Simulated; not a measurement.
# C (Carbon): vibrational, elastic and dielectric response, part 2 of 3

Aim: for C (Carbon), relax the cell, tighten the relaxation for response calculations, compute the phonons at Γ and, if it has a gap, its response to an electric field and get the elastic tensor.

DFT LDA, scalar-relativistic, plane waves, PAW. Earlier steps stand in the parts before.

### Step 4. Relaxing cell and atoms

A COD entry behind a cell of this session may itself be a prediction, so a difference from it is no test against experiment.

File input.yaml:

```yaml
crystal:
  lattice:
    - [2.4832568162, 0.0, 0.0]
    - [-1.2416284081, 2.1505634869, 0.0]
    - [0.0, 0.0, 4.1362654862]
  atoms:
    - { symbol: C, position: [0.3333333333, 0.6666666667, 0.0628341873] }
    - { symbol: C, position: [0.6666666667, 0.3333333333, 0.5628341873] }
    - { symbol: C, position: [0.3333333333, 0.6666666667, 0.4371658127] }
    - { symbol: C, position: [0.6666666667, 0.3333333333, 0.9371658127] }
basis:
  ecutwfc: 420
kpoints:
  mp_grid: { grid: [12, 12, 6] }
hamiltonian:
  xc: lda
scf:
  occupations: { method: gaussian, width: 0.02 }
output:
  forces: true
  stress: true
  eigenvalues: true
relax:
  adjacent_minimum: "off"
  f_tol: 0.005
  max_steps: 80
  cell: { stress_tol: 0.05 }
```

On the command line:

```console
$ dft run input.yaml --threads 1 --pin off --max-ram 2560MiB --backend cpu --events-out ev --progress --plain --runs-dir out
```

Output, cut to the lines that bear on the results:

```text
Warning: RAYON_NUM_THREADS=1 ignored (pool sized by the plan → 1); use --threads N
[...]
Pseudopotentials: kind: paw
Pseudopotential: C, paw, valence charge 4, recommended cutoff 420 eV (normal), C.paw
Functional definition: SPW92
[...]
Crystal: 4 atoms, lattice volume = 22.089 Å³
Basis set: ecut = 420 eV, 403 PW (Γ)
Bands: 12, of which v1, the nominal top of the filled ones, is band 8 counted from 1 (7 counted from 0)
Symmetry: 24 space group operations
[...]
  cell:  # Å, volume = 22.0893 Å³
    - [2.483256816171095, 0.0, 0.0]
    - [-1.2416284080855475, 2.1505634869250323, 0.0]
    - [0.0, 0.0, 4.1362654862]
  atoms:
    - { symbol: C, position: [0.3333333333333333, 0.6666666666666666, 0.0628341873] }
    - { symbol: C, position: [0.6666666666666666, 0.3333333333333333, 0.5628341873] }
    - { symbol: C, position: [0.3333333333333333, 0.6666666666666666, 0.4371658127] }
    - { symbol: C, position: [0.6666666666666666, 0.3333333333333333, 0.9371658127] }
```

Wall time 1.8 s (1 thread of Intel Xeon Platinum 8488C (Sapphire Rapids), shared host); peak memory 0.35 GiB.

The steps of the relaxation:

| step | E - E(step 1) (eV/cell) | largest force component (eV/Å) | pressure (GPa) | volume (Å³) |
| --- | --- | --- | --- | --- |
| 1 | 0.0000 | 0.0001 | 0.00 | 22.09 |
| 2 | 0.0000 | 0.0001 | 0.00 | 22.09 |

Step 1 is the start. Step 2 repeats the geometry before it on a plane-wave basis chosen anew for that cell, so its energy need not be comparable with the rows above.

|  | before | after | change |
| --- | --- | --- | --- |
| a (Å) | 2.483 | 2.483 | 0.0 % |
| b (Å) | 2.483 | 2.483 | 0.0 % |
| c (Å) | 4.136 | 4.136 | 0.0 % |
| volume (Å³/atom) | 5.52 | 5.52 | 0.0 % |
| shortest distance (Å) | 1.525 | 1.525 | 0.0 % |
| space group (0.01 Å) | P6_3/mmc | P6_3/mmc | same |

The run keeps the 24 symmetry operations of the start, so it could not have lowered the symmetry.

### Step 5. Tight relaxation for the response runs

The response runs start from a cell at rest, found with their own mesh and filling of the bands.

input.yaml, as its differences from that of step 4:

```diff
@@ -17,3 +17,3 @@
 scf:
-  occupations: { method: gaussian, width: 0.02 }
+  occupations: { method: fixed }
 output:
@@ -24,4 +24,4 @@
   adjacent_minimum: "off"
-  f_tol: 0.005
-  max_steps: 80
-  cell: { stress_tol: 0.05 }
+  f_tol: 0.001
+  max_steps: 60
+  cell: { stress_tol: 0.01 }
```

On the command line:

```console
$ dft run input.yaml --threads 1 --pin off --max-ram 2560MiB --backend cpu --events-out ev --progress --plain --runs-dir out
```

Output, cut to the lines that bear on the results:

```text
Warning: RAYON_NUM_THREADS=1 ignored (pool sized by the plan → 1); use --threads N
[...]
[... 3 set-up lines as earlier in the session ...]
[...]
Crystal: 4 atoms, lattice volume = 22.089 Å³
Basis set: ecut = 420 eV, 403 PW (Γ)
Bands: 12, of which v1, the nominal top of the filled ones, is band 8 counted from 1 (7 counted from 0)
[... 1 set-up line as earlier in the session ...]
[...]
    - [2.4832502662435405, 0.0, 7.102154407532255e-36]
    - [-1.2416251331217703, 2.150557814521377, -9.701723342288679e-36]
    - [1.1829785772554125e-35, -1.1829785772554125e-35, 4.136309941158778]
  atoms:
    - { symbol: C, position: [0.33333333333333326, 0.6666666666666665, 0.06283487938655019] }
    - { symbol: C, position: [0.6666666666666666, 0.33333333333333326, 0.5628348793865502] }
    - { symbol: C, position: [0.33333333333333326, 0.6666666666666665, 0.43716512061344975] }
    - { symbol: C, position: [0.6666666666666666, 0.33333333333333326, 0.9371651206134497] }
```

Wall time 2.6 s (1 thread of Intel Xeon Platinum 8488C (Sapphire Rapids), shared host); peak memory 0.35 GiB.

Relaxation path:

| step | E - E(step 1) (eV/cell) | largest force component (eV/Å) | pressure (GPa) | volume (Å³) |
| --- | --- | --- | --- | --- |
| 1 | 0.0000 | 0.0001 | 0.00 | 22.09 |
| 2 | 0.0000 | 0.0003 | 0.00 | 22.09 |
| 3 | 0.0000 | 0.0003 | 0.00 | 22.09 |

Step 1 is the start. Step 3 repeats the geometry before it on a plane-wave basis chosen anew for that cell, so its energy need not be comparable with the rows above.

|  | before | after | change |
| --- | --- | --- | --- |
| a (Å) | 2.483 | 2.483 | 0.0 % |
| b (Å) | 2.483 | 2.483 | 0.0 % |
| c (Å) | 4.136 | 4.136 | 0.0 % |
| volume (Å³/atom) | 5.52 | 5.52 | 0.0 % |
| shortest distance (Å) | 1.525 | 1.525 | 0.0 % |
| space group (0.01 Å) | P6_3/mmc | P6_3/mmc | same |

The run keeps the 24 symmetry operations of the start, so it could not have lowered the symmetry.

### Step 6. Phonons at the zone centre

File input.yaml:

```yaml
crystal:
  lattice:
    - [2.4832502662, 0.0, 0.0]
    - [-1.2416251331, 2.1505578145, 0.0]
    - [0.0, 0.0, 4.1363099412]
  atoms:
    - { symbol: C, position: [0.3333333333, 0.6666666667, 0.0628348794] }
    - { symbol: C, position: [0.6666666667, 0.3333333333, 0.5628348794] }
    - { symbol: C, position: [0.3333333333, 0.6666666667, 0.4371651206] }
    - { symbol: C, position: [0.6666666667, 0.3333333333, 0.9371651206] }
basis:
  ecutwfc: 420
kpoints:
  mp_grid: { grid: [12, 12, 6] }
hamiltonian:
  xc: lda
scf:
  occupations: { method: fixed }
output:
  eigenvalues: true
phonons:
  method: dfpt
  dielectric: true
  rigid_motions: translations
  eigenvectors: true
```

On the command line:

```console
$ dft run input.yaml --threads 1 --pin off --max-ram 2560MiB --backend cpu --events-out ev --progress --plain --runs-dir out
```

Output, cut to the lines that bear on the results:

```text
Warning: RAYON_NUM_THREADS=1 ignored (pool sized by the plan → 1); use --threads N
[...]
[... 3 set-up lines as earlier in the session ...]
[...]
Crystal: 4 atoms, lattice volume = 22.089 Å³
Basis set: ecut = 420 eV, 403 PW (Γ), exchange–correlation on 36×36×60 points (8 copies of the dense FFT grid, shifted against one another)
Bands: 12, of which v1, the nominal top of the filled ones, is band 8 counted from 1 (7 counted from 0)
[... 1 set-up line as earlier in the session ...]
[...]
WARN: field response: ε∞ stands inside a basis, on 12×12×6 points; the force constants stand on the 12×12×6 k-mesh, whose period is 13.12 times the interband length at k = (0.0000, 0.0000, 0.0000), direct gap 4.972 eV, under 14: take them and everything formed from them as unconverged, [...]
       1327.80      2             0.0000
  optical modes at Γ + LO–TO along q̂ = [0.0000, 1.0000, 0.0000]:
      ω (cm⁻¹)  modes    IR ((D/Å)²/amu)
        530.90      2             0.0000
       1076.90      1             0.0000
       1216.01      2             0.0000
       1257.77      1             0.0000
       1296.82      1             0.0000
       1327.80      2             0.0000
  optical modes at Γ + LO–TO along q̂ = [0.0000, 0.0000, 1.0000]:
      ω (cm⁻¹)  modes    IR ((D/Å)²/amu)
        530.90      2             0.0000
       1076.90      1             0.0000
       1216.01      2             0.0000
       1257.77      1             0.0000
       1296.82      1             0.0000
       1327.80      2             0.0000
```

It took 40 s on 1 thread of Intel Xeon Platinum 8488C (Sapphire Rapids), shared host; peak memory 0.63 GiB.

The optical modes at Γ, the three translations left out and without the macroscopic field of LO modes (i: imaginary):

```csv
cm⁻¹,THz,modes,IR intensity ((D/Å)²/amu)
531,15.92,2,0.00
1077,32.28,1,0.00
1216,36.46,2,0.00
1258,37.71,1,0.00
1297,38.88,1,0.00
1328,39.81,2,0.00
```

Displacements in the lowest optical mode (531 cm⁻¹), eigenvector over the root of the mass, scaled so that the longest move is 1. It is one member of a degenerate level, so its direction within the level is arbitrary.

```
atom      x     y     z
  C1  -1.00  0.00  0.00
  C2   1.00  0.00  0.00
  C3   1.00  0.00  0.00
  C4  -1.00  0.00  0.00
```

Displacements in the highest mode (1328 cm⁻¹), eigenvector over the root of the mass, scaled so that the longest move is 1. It is one member of a degenerate level, so its direction within the level is arbitrary.

```csv
atom,x,y,z
C1,1.00,0.00,0.00
C2,1.00,0.00,0.00
C3,-1.00,0.00,0.00
C4,-1.00,0.00,0.00
```

Born effective charges (e), diagonal parts, one row a distinct site:

```csv
atom,Z*xx,Z*yy,Z*zz,mean
C1,0.00,0.00,0.00,0.00
```

[end of part 2 of 3]
